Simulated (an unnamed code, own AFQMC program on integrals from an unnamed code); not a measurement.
**YC₂N₂H₈Cl (singlet): quantum Monte Carlo beside coupled cluster, def2-SVP**

Aim: compute YC₂N₂H₈Cl (singlet) with auxiliary-field quantum Monte Carlo on the same integrals as coupled cluster, and set the energies side by side.

Program: unnamed code, Gaussian basis, and an in-house AFQMC program on its integrals; all values are calculated. Level of theory: def2-SVP, frozen cores. These are calculated values, not measurements.

To be run: CCSD(T) on RHF; PBE (unrestricted); CCSD(T) on RHF; MP2 on RHF; r2SCAN (unrestricted); PBE (unrestricted); r2SCAN (unrestricted); PBE0 (unrestricted); PBE0 (unrestricted); B3LYP (unrestricted); B3LYP (unrestricted); wB97M-V (unrestricted); B2PLYP (unrestricted); wB97M-V (unrestricted); B2PLYP (unrestricted); Phaseless AFQMC, CISD trial on RHF; UHF.

3 further runs of the same task are left out: 3 that didn't finish.

### Step 1. The system

The geometry is a PBE0/def2-SVP stationary point (not a proven minimum). No spin-orbit coupling is included. Elements past krypton take def2 core potentials.

14 atoms, charge 0, spin multiplicity 1.

Atoms are counted from 1 here; the program's logs count them from 0.

Angles: N2–C1–Y4 34.8°, N2–C1–H7 112.7°, N2–C1–H8 111.1°, N2–C1–H9 112.7°, Y4–C1–H7 125.4°, Y4–C1–H8 76.3°, Y4–C1–H9 125.2°, H7–C1–H8 106.7°, H7–C1–H9 106.5°, H8–C1–H9 106.7°, C1–N2–C3 112.5°, C1–N2–Y4 122.5°, C3–N2–Y4 125.0°, N2–C3–Y4 33.3°, N2–C3–H10 111.1°, N2–C3–H11 112.6°, N2–C3–H12 112.6°, Y4–C3–H10 77.8° and more.

Coordinates:

```xyz
14

C    -0.0323   -1.5659   -0.1988
N     0.5800   -0.2658   -0.1038
C     2.0085   -0.3151   -0.2834
Y    -0.5448    1.5076    0.2659
N    -2.6508    1.2702    0.4760
Cl    0.5431    3.7458    0.4484
H     0.1355   -2.0477   -1.1851
H    -1.1274   -1.5016   -0.0584
H     0.3467   -2.2749    0.5670
H     2.4535    0.6932   -0.2068
H     2.5118   -0.9486    0.4769
H     2.2994   -0.7217   -1.2747
H    -3.1970    0.4106    0.4213
H    -3.3261    2.0140    0.6555
```

### Step 2. CCSD(T) on RHF

File in.yaml:

```yaml
crystal:
  periodic: [false, false, false]
  atoms:
    - {symbol: C, position_ang: [-0.032317, -1.565922, -0.198849]}
    - {symbol: N, position_ang: [0.579952, -0.265816, -0.103814]}
    - {symbol: C, position_ang: [2.008536, -0.315090, -0.283405]}
    - {symbol: Y, position_ang: [-0.544793, 1.507623, 0.265933]}
    - {symbol: N, position_ang: [-2.650782, 1.270203, 0.475975]}
    - {symbol: Cl, position_ang: [0.543147, 3.745765, 0.448421]}
    - {symbol: H, position_ang: [0.135509, -2.047719, -1.185054]}
    - {symbol: H, position_ang: [-1.127447, -1.501564, -0.058436]}
    - {symbol: H, position_ang: [0.346719, -2.274897, 0.567014]}
    - {symbol: H, position_ang: [2.453482, 0.693224, -0.206761]}
    - {symbol: H, position_ang: [2.511803, -0.948640, 0.476864]}
    - {symbol: H, position_ang: [2.299355, -0.721730, -1.274723]}
    - {symbol: H, position_ang: [-3.197033, 0.410565, 0.421316]}
    - {symbol: H, position_ang: [-3.326140, 2.013998, 0.655512]}
basis:
  gaussian: {orbitals: def2-SVP}
magnetization: {spin_polarized: false}
correlation: {method: ccsd_t, electrons: outside_noble_gas, hamiltonian_folder: ham}
```

Command:

```bash
$ dft run in.yaml --threads 1 --pin off --events-out ev --progress --plain --max-ram 16896MiB --backend cuda --devices 0, --max-vram 18GiB
```

Output:

```text
Functional definition: HF
  name "HF"
  cite "Fock, Z. Phys. 61, 126 (1930) doi:10.1007/BF01340294"
  parent pbe
  exchange = exact_x
  correlation = 0
1470 factors; integrals over basis functions are off by at most 1.5e-3 eV
mean field evaluation 1: about -18675.6521 eV, gradient 5.0e1 eV
mean field evaluation 2: about -18675.6599 eV, gradient 5.0e1 eV
mean field evaluation 4: about -18681.7644 eV, gradient 4.1e0 eV
mean field evaluation 8: about -18681.8319 eV, gradient 1.3e-1 eV
mean field evaluation 16: about -18681.8174 eV, gradient 1.1e0 eV
mean field -18681.83197230 eV, -686.5446619816 hartree, gradient 3.9e-6 eV, S^2 0.000000; 0 other end points of the search recorded, 0 dependent functions left out
13 core orbitals not correlated: weight in the atoms' cores, before any rotation towards them, 0.940 or more for the frozen orbitals, at most 0.040 for the correlated occupied ones
reference -18681.83197230 eV, -686.5446619816 hartree; 18, 18 occupied and 114, 114 virtual orbitals, 1470 factors
second order -22.45389480 eV of doubles, -0.00000000 eV of singles
cycle   1  -23.32919236 eV  change   -8.8e-1 eV  update   1.1e-1
cycle   2  -23.87946198 eV  change   -5.5e-1 eV  update   3.4e-2
cycle   3  -24.04177865 eV  change   -1.6e-1 eV  update   2.0e-2
cycle   4  -24.03955365 eV  change    2.2e-3 eV  update   5.4e-3
cycle   5  -24.03683906 eV  change    2.7e-3 eV  update   2.4e-3
cycle   6  -24.03688814 eV  change   -4.9e-5 eV  update   8.6e-4
cycle   7  -24.03651302 eV  change    3.8e-4 eV  update   3.0e-4
cycle   8  -24.03651801 eV  change   -5.0e-6 eV  update   9.8e-5
cycle   9  -24.03654606 eV  change   -2.8e-5 eV  update   3.5e-5
perturbative correction -0.67887895 eV, -0.0249483412 hartree
Total energy: -18706.54739731 eV, -687.4529370979 hartree
```

It took 4.8 s on 1 × NVIDIA H100 80GB HBM3 with 1 thread of AMD EPYC 7R13 (Zen 3), shared host; peak host memory 0.79 GiB.

From the report: correlation -24.7154 eV; T1 0.013; largest double amplitude 0.04.

This run also writes the integrals to the folder ham.

### Step 3. PBE (unrestricted)

Edit in.yaml of step 2 so:

```diff
@@ -19,3 +19,4 @@
   gaussian: {orbitals: def2-SVP}
-magnetization: {spin_polarized: false}
-correlation: {method: ccsd_t, electrons: outside_noble_gas, hamiltonian_folder: ham}
+magnetization: {spin_polarized: true, initial_magnetization: 0}
+hamiltonian: {xc: {name: PBE}}
+output: {orbitals: {seedname: orbitals}}
```

Command:

```bash
$ dft run in.yaml --threads 1 --pin off --events-out ev --progress --plain --max-ram 5632MiB --backend cpu
```

Output:

```text
Functional definition: PBE
  name "PBE"
  cite "Perdew, Burke & Ernzerhof, Phys. Rev. Lett. 77, 3865 (1996) doi:10.1103/PhysRevLett.77.3865"
  parent pbe
  parameter kappa = 0.804
  parameter beta = 0.06672455060314922
  exchange = pbe_x(kappa = kappa, mu = beta*pi^2/3)
  correlation = pbe_c(beta = beta)
1608 factors; their error is unknown
mean field evaluation 1: about -18712.5358 eV, gradient 6.9e1 eV
mean field evaluation 2: about -18525.4805 eV, gradient 1.7e2 eV
mean field evaluation 4: about -18732.7420 eV, gradient 2.1e1 eV
mean field evaluation 8: about -18734.5434 eV, gradient 1.5e-1 eV
mean field evaluation 16: about -18734.4667 eV, gradient 2.2e-3 eV
mean field -18734.46674687 eV, -688.4789542699 hartree, gradient 3.2e-5 eV, S^2 0.000000; 0 other end points of the search recorded, 0 dependent functions left out
reference -18734.46681969 eV, -688.4789569459 hartree; 31, 31 occupied and 114, 114 virtual orbitals, 1608 factors
Total energy: -18734.46681969 eV, -688.4789569459 hartree
```

It took 8.5 s on 1 thread of AMD EPYC 7R13 (Zen 3), shared host; peak memory 0.74 GiB.

From the report: ⟨S²⟩ of the determinant 0.000 (pure singlet: 0.00).

### Step 4. CCSD(T) on RHF

Edit in.yaml of step 3 so:

```diff
@@ -18,5 +18,4 @@
 basis:
-  gaussian: {orbitals: def2-SVP}
-magnetization: {spin_polarized: true, initial_magnetization: 0}
-hamiltonian: {xc: {name: PBE}}
-output: {orbitals: {seedname: orbitals}}
+  gaussian: {orbitals: def2-TZVPP}
+magnetization: {spin_polarized: false}
+correlation: {method: ccsd_t, electrons: outside_noble_gas}
```

Command:

```bash
$ dft run in.yaml --threads 1 --pin off --events-out ev --progress --plain --max-ram 16896MiB --backend cuda --devices 0, --max-vram 18GiB
```

Output, shortened:

```text
Functional definition: HF
  name "HF"
  cite "Fock, Z. Phys. 61, 126 (1930) doi:10.1007/BF01340294"
  parent pbe
[...]
2002 factors; integrals over basis functions are off by at most 1.1e-3 eV
[...]
mean field -18692.15769182 eV, -686.9241251749 hartree, gradient 2.2e-6 eV, S^2 0.000000; 0 other end points of the search recorded, 0 dependent functions left out
13 core orbitals not correlated: weight in the atoms' cores, before any rotation towards them, 0.933 or more for the frozen orbitals, at most 0.046 for the correlated occupied ones
reference -18692.15769182 eV, -686.9241251749 hartree; 18, 18 occupied and 303, 303 virtual orbitals, 2002 factors
second order -28.46837274 eV of doubles, -0.00000000 eV of singles
cycle   1  -29.03789793 eV  change   -5.7e-1 eV  update   1.1e-1
[...]
cycle   9  -29.82175673 eV  change   -3.2e-5 eV  update   3.6e-5
perturbative correction -1.22144695 eV, -0.0448873475 hartree
Total energy: -18723.20089550 eV, -688.0649418682 hartree
```

It took 12 s on 1 × NVIDIA H100 80GB HBM3 with 1 thread of AMD EPYC 7R13 (Zen 3), shared host; peak host memory 0.85 GiB.

From the report: correlation -31.0432 eV; T1 0.011; largest double amplitude 0.03.

### Step 5. MP2 on RHF

Edit in.yaml of step 4 so:

```diff
@@ -18,4 +18,4 @@
 basis:
-  gaussian: {orbitals: def2-TZVPP}
+  gaussian: {orbitals: "def2-QZVPP.json"}
 magnetization: {spin_polarized: false}
-correlation: {method: ccsd_t, electrons: outside_noble_gas}
+correlation: {method: mp2, electrons: outside_noble_gas}
```

Same command.

Output:

```text
Functional definition: HF
  name "HF"
  cite "Fock, Z. Phys. 61, 126 (1930) doi:10.1007/BF01340294"
  parent pbe
  exchange = exact_x
  correlation = 0
3692 factors; integrals over basis functions are off by at most 9.9e-4 eV
mean field evaluation 1: about -18684.4028 eV, gradient 6.1e1 eV
mean field evaluation 2: about -18684.5393 eV, gradient 6.1e1 eV
mean field evaluation 4: about -18692.7287 eV, gradient 5.1e0 eV
mean field evaluation 8: about -18692.8399 eV, gradient 4.9e-1 eV
mean field evaluation 16: about -18692.8412 eV, gradient 1.5e-6 eV
mean field -18692.84118013 eV, -686.9492429071 hartree, gradient 1.5e-6 eV, S^2 0.000000; 0 other end points of the search recorded, 0 dependent functions left out
13 core orbitals not correlated: weight in the atoms' cores, before any rotation towards them, 0.932 or more for the frozen orbitals, at most 0.047 for the correlated occupied ones
reference -18692.84118013 eV, -686.9492429071 hartree; 18, 18 occupied and 588, 588 virtual orbitals, 3692 factors
second order -30.52148524 eV of doubles, -0.00000000 eV of singles
Total energy: -18723.36266537 eV, -688.0708868013 hartree
```

Wall time 6.5 s (1 × NVIDIA H100 80GB HBM3 with 1 thread of AMD EPYC 7R13 (Zen 3), shared host); peak host memory 1.2 GiB.

### Step 6. r2SCAN (unrestricted)

Edit in.yaml of step 5 so:

```diff
@@ -18,4 +18,4 @@
 basis:
-  gaussian: {orbitals: "def2-QZVPP.json"}
-magnetization: {spin_polarized: false}
-correlation: {method: mp2, electrons: outside_noble_gas}
+  gaussian: {orbitals: def2-SVP}
+magnetization: {spin_polarized: true, initial_magnetization: 0}
+hamiltonian: {xc: {name: r2SCAN}}
```

Command:

```bash
$ dft run in.yaml --threads 1 --pin off --events-out ev --progress --plain --max-ram 5632MiB --backend cpu
```

Output:

```text
Functional definition: r2SCAN
  name "r2SCAN"
  cite "Furness, Kaplan, Ning, Perdew & Sun, J. Phys. Chem. Lett. 11, 8208 (2020) doi:10.1021/acs.jpclett.0c02405"
  cite "Furness, Kaplan, Ning, Perdew & Sun, J. Phys. Chem. Lett. 11, 9248 (2020) doi:10.1021/acs.jpclett.0c03077"
  parent r2scan
  parameter k0 = 0.174
  parameter k1 = 0.065
  parameter a1 = 4.9479
  exchange = r2scan_x(k0 = k0, k1 = k1, a1 = a1)
  correlation = r2scan_c
1608 factors; their error is unknown
mean field evaluation 1: about -18724.5871 eV, gradient 6.3e1 eV
mean field evaluation 2: about -18611.8932 eV, gradient 1.5e2 eV
mean field evaluation 4: about -18742.3931 eV, gradient 1.1e1 eV
mean field evaluation 8: about -18742.9359 eV, gradient 6.5e-2 eV
mean field evaluation 16: about -18742.8647 eV, gradient 9.8e-5 eV
mean field -18742.86473763 eV, -688.7875747379 hartree, gradient 3.1e-5 eV, S^2 0.000000; 0 other end points of the search recorded, 0 dependent functions left out
reference -18742.86477862 eV, -688.7875762444 hartree; 31, 31 occupied and 114, 114 virtual orbitals, 1608 factors
Total energy: -18742.86477862 eV, -688.7875762444 hartree
```

It took 16 s on 1 thread of AMD EPYC 7R13 (Zen 3), shared host; peak memory 0.74 GiB.

From the report: ⟨S²⟩ of the determinant 0.000 (pure singlet: 0.00).

### Step 7. PBE (unrestricted)

Edit in.yaml of step 6 so:

```diff
@@ -18,4 +18,5 @@
 basis:
-  gaussian: {orbitals: def2-SVP}
+  gaussian: {orbitals: def2-TZVP}
 magnetization: {spin_polarized: true, initial_magnetization: 0}
-hamiltonian: {xc: {name: r2SCAN}}
+hamiltonian: {xc: {name: PBE}}
+output: {orbitals: {seedname: orbitals}}
```

Command:

```bash
$ dft run in.yaml --threads 1 --pin off --events-out ev --progress --plain --max-ram 16896MiB --backend cuda --devices 0, --max-vram 18GiB
```

Output:

```text
Functional definition: PBE
  name "PBE"
  cite "Perdew, Burke & Ernzerhof, Phys. Rev. Lett. 77, 3865 (1996) doi:10.1103/PhysRevLett.77.3865"
  parent pbe
  parameter kappa = 0.804
  parameter beta = 0.06672455060314922
  exchange = pbe_x(kappa = kappa, mu = beta*pi^2/3)
  correlation = pbe_c(beta = beta)
1614 factors; their error is unknown
mean field evaluation 1: about -18716.6350 eV, gradient 8.1e1 eV
mean field evaluation 2: about -18455.0314 eV, gradient 2.1e2 eV
mean field evaluation 4: about -18740.5558 eV, gradient 3.2e1 eV
mean field evaluation 8: about -18744.8663 eV, gradient 3.7e-1 eV
mean field evaluation 16: about -18744.8300 eV, gradient 1.4e-3 eV
mean field -18744.82997567 eV, -688.8597959039 hartree, gradient 2.1e-5 eV, S^2 0.000000; 0 other end points of the search recorded, 0 dependent functions left out
reference -18744.83005144 eV, -688.8597986883 hartree; 31, 31 occupied and 218, 218 virtual orbitals, 1614 factors
Total energy: -18744.83005144 eV, -688.8597986883 hartree
```

Run time: 3.5 s. Hardware: 1 × NVIDIA H100 80GB HBM3 with 1 thread of AMD EPYC 7R13 (Zen 3), shared host; peak host memory 0.87 GiB.

From the report: ⟨S²⟩ of the determinant 0.000 (pure singlet: 0.00).

### Step 8. r2SCAN (unrestricted)

Edit in.yaml of step 7 so:

```diff
@@ -20,3 +20,2 @@
 magnetization: {spin_polarized: true, initial_magnetization: 0}
-hamiltonian: {xc: {name: PBE}}
-output: {orbitals: {seedname: orbitals}}
+hamiltonian: {xc: {name: r2SCAN}}
```

Launched as before.

Output:

```text
Functional definition: r2SCAN
  name "r2SCAN"
  cite "Furness, Kaplan, Ning, Perdew & Sun, J. Phys. Chem. Lett. 11, 8208 (2020) doi:10.1021/acs.jpclett.0c02405"
  cite "Furness, Kaplan, Ning, Perdew & Sun, J. Phys. Chem. Lett. 11, 9248 (2020) doi:10.1021/acs.jpclett.0c03077"
  parent r2scan
  parameter k0 = 0.174
  parameter k1 = 0.065
  parameter a1 = 4.9479
  exchange = r2scan_x(k0 = k0, k1 = k1, a1 = a1)
  correlation = r2scan_c
1614 factors; their error is unknown
mean field evaluation 1: about -18729.4789 eV, gradient 7.4e1 eV
mean field evaluation 2: about -18551.4261 eV, gradient 1.7e2 eV
mean field evaluation 4: about -18751.7512 eV, gradient 1.9e1 eV
mean field evaluation 8: about -18753.2013 eV, gradient 1.9e-1 eV
mean field evaluation 16: about -18753.1708 eV, gradient 5.1e-3 eV
mean field -18753.17079762 eV, -689.1663154568 hartree, gradient 7.6e-5 eV, S^2 0.000000; 0 other end points of the search recorded, 0 dependent functions left out
reference -18753.17083026 eV, -689.1663166565 hartree; 31, 31 occupied and 218, 218 virtual orbitals, 1614 factors
Total energy: -18753.17083026 eV, -689.1663166565 hartree
```

It took 4.3 s on 1 × NVIDIA H100 80GB HBM3 with 1 thread of AMD EPYC 7R13 (Zen 3), shared host; peak host memory 0.97 GiB.

From the report: ⟨S²⟩ of the determinant 0.000 (pure singlet: 0.00).

### Step 9. PBE0 (unrestricted)

Edit in.yaml of step 8 so:

```diff
@@ -20,2 +20,3 @@
 magnetization: {spin_polarized: true, initial_magnetization: 0}
-hamiltonian: {xc: {name: r2SCAN}}
+hamiltonian: {xc: {name: PBE0}}
+output: {orbitals: {seedname: orbitals}}
```

Same command.

Output:

```text
Functional definition: PBE0
  name "PBE0"
  cite "Adamo & Barone, J. Chem. Phys. 110, 6158 (1999) doi:10.1063/1.478522"
  cite "Perdew, Burke & Ernzerhof, Phys. Rev. Lett. 77, 3865 (1996) doi:10.1103/PhysRevLett.77.3865"
  parent pbe
  parameter a = 0.25
  parameter kappa = 0.804
  parameter beta = 0.06672455060314922
  exchange = (1 - a)*pbe_x(kappa = kappa, mu = beta*pi^2/3) + a*exact_x
  correlation = pbe_c(beta = beta)
1672 factors; their error is unknown
mean field evaluation 1: about -18727.0547 eV, gradient 6.7e1 eV
mean field evaluation 2: about -18645.1941 eV, gradient 1.3e2 eV
mean field evaluation 4: about -18745.5040 eV, gradient 1.0e1 eV
mean field evaluation 8: about -18745.9192 eV, gradient 1.1e-1 eV
mean field evaluation 16: about -18745.9661 eV, gradient 4.2e-3 eV
mean field -18745.96606055 eV, -688.9015462531 hartree, gradient 3.3e-5 eV, S^2 0.000000; 0 other end points of the search recorded, 0 dependent functions left out
reference -18745.96611567 eV, -688.9015482788 hartree; 31, 31 occupied and 218, 218 virtual orbitals, 1672 factors
Total energy: -18745.96611567 eV, -688.9015482788 hartree
```

It took 4.7 s on 1 × NVIDIA H100 80GB HBM3 with 1 thread of AMD EPYC 7R13 (Zen 3), shared host; peak host memory 0.89 GiB.

From the report: ⟨S²⟩ of the determinant 0.000 (pure singlet: 0.00).

### Step 10. PBE0 (unrestricted)

Edit in.yaml of step 9 so:

```diff
@@ -18,3 +18,3 @@
 basis:
-  gaussian: {orbitals: def2-TZVP}
+  gaussian: {orbitals: def2-SVP}
 magnetization: {spin_polarized: true, initial_magnetization: 0}
```

Command:

```bash
$ dft run in.yaml --threads 1 --pin off --events-out ev --progress --plain --max-ram 5632MiB --backend cpu
```

Output:

```text
Functional definition: PBE0
  name "PBE0"
  cite "Adamo & Barone, J. Chem. Phys. 110, 6158 (1999) doi:10.1063/1.478522"
  cite "Perdew, Burke & Ernzerhof, Phys. Rev. Lett. 77, 3865 (1996) doi:10.1103/PhysRevLett.77.3865"
  parent pbe
  parameter a = 0.25
  parameter kappa = 0.804
  parameter beta = 0.06672455060314922
  exchange = (1 - a)*pbe_x(kappa = kappa, mu = beta*pi^2/3) + a*exact_x
  correlation = pbe_c(beta = beta)
1470 factors; integrals over basis functions are off by at most 1.5e-3 eV
mean field evaluation 1: about -18720.8546 eV, gradient 5.7e1 eV
mean field evaluation 2: about -18652.6923 eV, gradient 1.2e2 eV
mean field evaluation 4: about -18735.2627 eV, gradient 7.7e0 eV
mean field evaluation 8: about -18735.7766 eV, gradient 1.0e0 eV
mean field evaluation 16: about -18735.7829 eV, gradient 4.3e-4 eV
mean field -18735.78287360 eV, -688.5273210352 hartree, gradient 1.5e-5 eV, S^2 0.000000; 0 other end points of the search recorded, 0 dependent functions left out
reference -18735.78292825 eV, -688.5273230433 hartree; 31, 31 occupied and 114, 114 virtual orbitals, 1470 factors
Total energy: -18735.78292825 eV, -688.5273230433 hartree
```

Wall time 13 s (1 thread of AMD EPYC 7R13 (Zen 3), shared host); peak memory 0.74 GiB.

From the report: ⟨S²⟩ of the determinant 0.000 (pure singlet: 0.00).

### Step 11. B3LYP (unrestricted)

Edit in.yaml of step 10 so:

```diff
@@ -18,5 +18,4 @@
 basis:
-  gaussian: {orbitals: def2-SVP}
+  gaussian: {orbitals: def2-TZVP}
 magnetization: {spin_polarized: true, initial_magnetization: 0}
-hamiltonian: {xc: {name: PBE0}}
-output: {orbitals: {seedname: orbitals}}
+hamiltonian: {xc: {name: B3LYP}}
```

Command:

```bash
$ dft run in.yaml --threads 1 --pin off --events-out ev --progress --plain --max-ram 16896MiB --backend cuda --devices 0, --max-vram 18GiB
```

Output, shortened:

```text
Functional definition: B3LYP
  name "B3LYP"
  cite "Stephens, Devlin, Chabalowski & Frisch, J. Phys. Chem. 98, 11623 (1994) doi:10.1021/j100096a001"
  cite "Becke, Phys. Rev. A 38, 3098 (1988) doi:10.1103/PhysRevA.38.3098"
  cite "Lee, Yang & Parr, Phys. Rev. B 37, 785 (1988) doi:10.1103/PhysRevB.37.785"
  cite "Vosko, Wilk & Nusair, Can. J. Phys. 58, 1200 (1980) doi:10.1139/p80-159"
[...]
1652 factors; their error is unknown
[...]
mean field -18757.63067453 eV, -689.3302129102 hartree, gradient 3.1e-5 eV, S^2 0.000000; 0 other end points of the search recorded, 0 dependent functions left out
reference -18757.63104082 eV, -689.3302263711 hartree; 31, 31 occupied and 218, 218 virtual orbitals, 1652 factors
Total energy: -18757.63104082 eV, -689.3302263711 hartree
```

It took 3.6 s on 1 × NVIDIA H100 80GB HBM3 with 1 thread of AMD EPYC 7R13 (Zen 3), shared host; peak host memory 0.88 GiB.

From the report: ⟨S²⟩ of the determinant 0.000 (pure singlet: 0.00).

### Step 12. B3LYP (unrestricted)

Edit in.yaml of step 11 so:

```diff
@@ -18,3 +18,3 @@
 basis:
-  gaussian: {orbitals: def2-TZVP}
+  gaussian: {orbitals: def2-SVP}
 magnetization: {spin_polarized: true, initial_magnetization: 0}
```

Command:

```bash
$ dft run in.yaml --threads 1 --pin off --events-out ev --progress --plain --max-ram 5632MiB --backend cpu
```

Output, shortened:

```text
Functional definition: B3LYP
  name "B3LYP"
  cite "Stephens, Devlin, Chabalowski & Frisch, J. Phys. Chem. 98, 11623 (1994) doi:10.1021/j100096a001"
  cite "Becke, Phys. Rev. A 38, 3098 (1988) doi:10.1103/PhysRevA.38.3098"
  cite "Lee, Yang & Parr, Phys. Rev. B 37, 785 (1988) doi:10.1103/PhysRevB.37.785"
  cite "Vosko, Wilk & Nusair, Can. J. Phys. 58, 1200 (1980) doi:10.1139/p80-159"
[...]
1470 factors; integrals over basis functions are off by at most 1.5e-3 eV
[...]
mean field -18747.13294981 eV, -688.9444286425 hartree, gradient 1.7e-5 eV, S^2 0.000000; 0 other end points of the search recorded, 0 dependent functions left out
reference -18747.13328896 eV, -688.9444411058 hartree; 31, 31 occupied and 114, 114 virtual orbitals, 1470 factors
Total energy: -18747.13328896 eV, -688.9444411058 hartree
```

It took 11 s on 1 thread of AMD EPYC 7R13 (Zen 3), shared host; peak memory 0.74 GiB.

From the report: ⟨S²⟩ of the determinant 0.000 (pure singlet: 0.00).

[end of part 1 of 2]
